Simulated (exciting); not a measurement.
# TeAs (Fm-3m) in exciting: a series of runs, part 2 of 2

exciting sodium. The steps go on from the part before.

## Step 3: Band structure, PBEsol (cell strained at random at fixed volume)

Contents of input.xml:

```xml
<input>
  <title>TeAs</title>
  <structure speciespath="./" tshift="false">
    <crystal scale="1.88972612463">
      <basevect>-0.002120000000 2.914324000000 3.062170000000</basevect>
      <basevect>3.021075000000 0.033286000000 3.026764000000</basevect>
      <basevect>3.005149000000 2.862992000000 0.049213000000</basevect>
    </crystal>
    <species speciesfile="Te.xml" rmt="2.3">
      <atom coord="0.500000000000 0.500000000000 0.500000000000"/>
    </species>
    <species speciesfile="As.xml" rmt="2">
      <atom coord="0.000000000000 0.000000000000 0.000000000000"/>
    </species>
  </structure>
  <groundstate do="fromscratch" ngridk="4 4 4" rgkmax="8" gmaxvr="14" lmaxapw="10" lmaxmat="10" lmaxvr="8" xctype="GGA_PBE_SOL" stype="Methfessel-Paxton 1" swidth="0.00099958" nempty="10" ValenceRelativity="iora*" epsengy="1e-05" epspot="1e-05" maxscl="60" outputlevel="normal"/>
  <properties>
    <bandstructure>
      <plot1d>
        <path steps="60">
          <point coord="-0.5 0 0" label="X"/>
          <point coord="0 0 0" label="G"/>
          <point coord="0.5 0.5 0.5" label="Y" breakafter="true"/>
          <point coord="0 0.5 0.5" label="L"/>
          <point coord="0 0 0" label="G"/>
          <point coord="0 0 -0.5" label="Z" breakafter="true"/>
          <point coord="-0.5 0 -0.5" label="N"/>
          <point coord="0 0 0" label="G"/>
          <point coord="0.5 0.5 0" label="M" breakafter="true"/>
          <point coord="0 0.5 0" label="R"/>
          <point coord="0 0 0" label="G"/>
        </path>
      </plot1d>
    </bandstructure>
    <dos nwdos="300" winddos="-0.6 0.5" inttype="tetra" ngrdos="100" nsmdos="0" lmirep="true"/>
  </properties>
</input>
```

Potentials or basis: all-electron LAPW+lo, shipped species files, valence relativity iora*.

The run is started by

```console
$ OMP_NUM_THREADS=1 exciting_smp
```

INFO.OUT:

```text
================================================================================
EXCITING SODIUM started
[... 10 lines left out ...]

 Lattice vectors (cartesian) :
     -0.0040062194      5.5072741984      5.7866626471
      5.7090043520      0.0629014238      5.7197550039
      5.6789085737      5.4102707770      0.0929990918

 Reciprocal lattice vectors (cartesian) :
     -0.5510894168      0.5691053364      0.5437950299
      0.5485185821     -0.5853366428      0.5574554926
      0.5545929308      0.5888401545     -0.5600261440

 Unit cell volume                           :     352.7541414283
 Brillouin zone volume                      :       0.7031815769

 Species :    1 (Te)
     parameters loaded from                 :    Te.xml
     name                                   :    tellurium
     nuclear charge                         :     -52.00000000
     electronic charge                      :      52.00000000
     atomic mass                            :  232600.57070000
[... 56 lines left out ...]
     PBEsol, Phys. Rev. Lett. 100, 136406 (2008)
     Generalised gradient approximation (GGA)

 Smearing scheme                            :    Methfessel-Paxton order 1, Phys. Rev. B 40, 3616 (1989)
 Smearing width                             :       0.00099958

 Using multisecant Broyden potential mixing
[... 16 lines left out ...]
+ SCF iteration number :    1                                                  +
++++++++++++++++++++++++++++++++++++++++++++++++++++++++++++++++++++++++++++++++
 Total energy                               :     -9050.71817332
 _______________________________________________________________
 Fermi energy                               :         0.25616412
 Kinetic energy                             :      9496.32023420
 Coulomb energy                             :    -18291.61069648
 Exchange energy                            :      -250.39215637
 Correlation energy                         :        -5.03555466
[... 374 lines left out ...]
 RMS change in effective potential (target) :  0.186070E-08  ( 0.100000E-04)
 Absolute change in total energy   (target) :  0.182871E-05  ( 0.100000E-04)
 Charge distance                   (target) :  0.256232E-08  ( 0.100000E-04)

++++++++++++++++++++++++++++++++++++++++++++++++++++++++++++++++++++++++++++++++
| Convergency criteria checked for the last 2 iterations                       +
| Convergence targets achieved. Performing final SCF iteration                 +
++++++++++++++++++++++++++++++++++++++++++++++++++++++++++++++++++++++++++++++++
 Total energy                               :     -9053.53000091
 _______________________________________________________________
 Fermi energy                               :         0.25207256
 Kinetic energy                             :      9494.13125379
 Coulomb energy                             :    -18292.19336402
 Exchange energy                            :      -250.43197792
 Correlation energy                         :        -5.03591276

 DOS at Fermi energy (states/Ha/cell)       :       140.17050536

 Electron charges :
     core                                   :        54.00000000
     core leakage                           :         0.00373672
     valence                                :        31.00000000
     interstitial                           :         5.84442040
     charge in muffin-tin spheres :
                  atom     1    Te          :        48.93638094
                  atom     2    As          :        30.21919866
     total charge in muffin-tins            :        79.15557960
     total charge                           :        85.00000000

++++++++++++++++++++++++++++++++++++++++++++++++++++++++++++++++++++++++++++++++
[... 12 lines left out ...]
| EXCITING SODIUM stopped                                                      =
================================================================================
```

stdout:

```text
Info(bandstr):
 band structure plot written to BAND.OUT

 Fermi energy is at zero in plot

 Vertex location lines written to BANDLINES.OUT

Info(dos):

   Total density of states written to TDOS.OUT

   Partial density of states written to PDOS_Sss_Aaaaa.OUT
   for all species and atoms

   Eigenvalues of a random matrix in the (l, m) basis symmetrised
   with the site symmetries written to ELMIREP.OUT for all
   species and atoms. Degenerate eigenvalues correspond to
   irreducible representations of each site symmetry group

   Interstitial density of states written to IDOS.OUT

   Fermi energy is at zero in plot

   DOS units are states/Hartree/unit cell
```

LINENGY.OUT:

```text
Species :    1 (Te), atom :    1
 APW functions :
  l =  0, order =  1 :   0.1500000000
  l =  1, order =  1 :   0.1500000000
  l =  2, order =  1 :    1.060000000
  l =  3, order =  1 :   0.1500000000
  l =  3, order =  2 :   0.1500000000
  l =  4, order =  1 :   0.1500000000
[... 11 lines left out ...]
  l = 10, order =  1 :   0.1500000000
  l = 10, order =  2 :   0.1500000000
 local-orbital functions :
  l.o. =  1, l =  0, order =  1 :   0.1500000000
  l.o. =  1, l =  0, order =  2 :   0.1500000000
  l.o. =  2, l =  1, order =  1 :   0.1500000000
  l.o. =  2, l =  1, order =  2 :   0.1500000000
  l.o. =  3, l =  2, order =  1 :    1.060000000
  l.o. =  3, l =  2, order =  2 :    1.060000000
  l.o. =  4, l =  2, order =  1 :    1.060000000
  l.o. =  4, l =  2, order =  2 :    1.060000000
  l.o. =  4, l =  2, order =  3 :   -1.126400000

Species :    2 (As), atom :    1
 APW functions :
  l =  0, order =  1 :   0.1500000000
  l =  1, order =  1 :   0.2125000000
  l =  2, order =  1 :    1.235000000
  l =  3, order =  1 :   0.1500000000
  l =  3, order =  2 :   0.1500000000
  l =  4, order =  1 :   0.1500000000
[... 11 lines left out ...]
  l = 10, order =  1 :   0.1500000000
  l = 10, order =  2 :   0.1500000000
 local-orbital functions :
  l.o. =  1, l =  0, order =  1 :   0.1500000000
  l.o. =  1, l =  0, order =  2 :   0.1500000000
  l.o. =  2, l =  1, order =  1 :   0.2125000000
  l.o. =  2, l =  1, order =  2 :   0.2125000000
  l.o. =  3, l =  2, order =  1 :    1.235000000
  l.o. =  3, l =  2, order =  2 :    1.235000000
  l.o. =  4, l =  2, order =  1 :    1.235000000
  l.o. =  4, l =  2, order =  2 :    1.235000000
  l.o. =  4, l =  2, order =  3 :   -1.077250000
```

Hardware: 1 thread of Intel Xeon 6975P-C (Granite Rapids), shared host.

What came out:

```yaml
Band_gap_on_the_k_mesh: none (metal or under the smearing width)
All_electrons_inside_the_program's_atomic_spheres: Te 48.94; As 30.22 (radii Te 2.3, As 2.0 bohr)
```

Levels at the corners of the path, in eV from the Fermi level:
```csv
point,band 12,band 13,band 14,band 15,band 16,band 17,band 18,band 19
X,-11.53,-1.93,-1.81,-1.43,-1.31,-1.22,-0.56,8.14
Γ,-7.22,-3.30,-2.50,-2.40,1.66,1.71,3.08,4.57
Y,-11.52,-1.94,-1.77,-1.45,-1.29,-1.26,-0.59,8.12
L,-9.48,-6.58,-4.96,-4.13,2.02,3.26,4.66,5.24
Γ,-7.22,-3.30,-2.50,-2.40,1.66,1.71,3.08,4.57
Z,-11.45,-2.04,-1.93,-1.53,-1.49,-1.45,-0.80,8.20
N,-10.12,-6.74,-4.70,-4.63,1.89,3.71,3.78,6.08
Γ,-7.22,-3.30,-2.50,-2.40,1.66,1.71,3.08,4.57
M,-9.45,-6.56,-4.91,-4.19,2.00,3.28,4.61,5.21
R,-11.47,-2.02,-1.86,-1.51,-1.44,-1.38,-0.74,8.14
Γ,-7.22,-3.30,-2.50,-2.40,1.66,1.71,3.08,4.57
```

States per cell in windows of 0.5 eV (zero at the Fermi level; states under -8 eV left out):
```csv
from (eV),total,Te1 p,As2 p,Te1 d,As2 s,Te1 s,As2 d
-8.0,0.02,0.00,0.00,0.00,0.01,0.01,0.00
-7.5,0.00,0.00,0.00,0.00,0.00,0.00,0.00
-7.0,0.01,0.00,0.00,0.00,0.00,0.00,0.00
-6.5,0.09,0.02,0.01,0.00,0.00,0.00,0.00
-6.0,0.35,0.07,0.05,0.00,0.00,0.00,0.00
-5.5,0.60,0.12,0.08,0.00,0.01,0.00,0.00
-5.0,0.50,0.11,0.07,0.00,0.00,0.00,0.00
-4.5,0.58,0.13,0.08,0.00,0.00,0.00,0.00
-4.0,0.73,0.18,0.10,0.00,0.01,0.01,0.00
-3.5,0.99,0.25,0.13,0.00,0.02,0.01,0.00
-3.0,1.13,0.29,0.14,0.01,0.03,0.02,0.01
-2.5,0.83,0.21,0.10,0.01,0.03,0.02,0.00
-2.0,0.18,0.04,0.03,0.00,0.01,0.00,0.00
-1.5,0.05,0.01,0.01,0.00,0.00,0.00,0.00
-1.0,0.19,0.03,0.04,0.00,0.01,0.00,0.00
-0.5,0.55,0.09,0.13,0.01,0.01,0.01,0.00
0.0,0.80,0.14,0.19,0.01,0.01,0.02,0.00
0.5,0.81,0.15,0.19,0.01,0.02,0.02,0.00
1.0,0.73,0.14,0.16,0.01,0.01,0.02,0.00
1.5,0.59,0.11,0.12,0.01,0.01,0.02,0.00
2.0,0.47,0.10,0.11,0.01,0.01,0.01,0.00
2.5,0.58,0.13,0.14,0.01,0.01,0.01,0.00
3.0,0.62,0.15,0.16,0.01,0.01,0.01,0.00
3.5,0.54,0.11,0.12,0.01,0.00,0.00,0.01
4.0,0.74,0.08,0.09,0.03,0.00,0.00,0.02
4.5,0.70,0.06,0.05,0.03,0.00,0.00,0.02
5.0,0.41,0.02,0.02,0.02,0.00,0.00,0.01
5.5,0.29,0.01,0.01,0.02,0.00,0.00,0.01
6.0,0.34,0.01,0.01,0.03,0.00,0.00,0.01
6.5,0.42,0.02,0.02,0.03,0.00,0.00,0.02
7.0,0.52,0.03,0.02,0.04,0.00,0.00,0.02
7.5,0.60,0.04,0.02,0.04,0.00,0.00,0.02
```

Caveat: the k mesh is coarse (spacing up to 0.46 Å⁻¹), so the values aren't converged; the tetrahedron DOS on this energy grid can lose part of the weight of narrow d or f bands; spin-orbit coupling is left out, which moves the levels of the heavy elements.
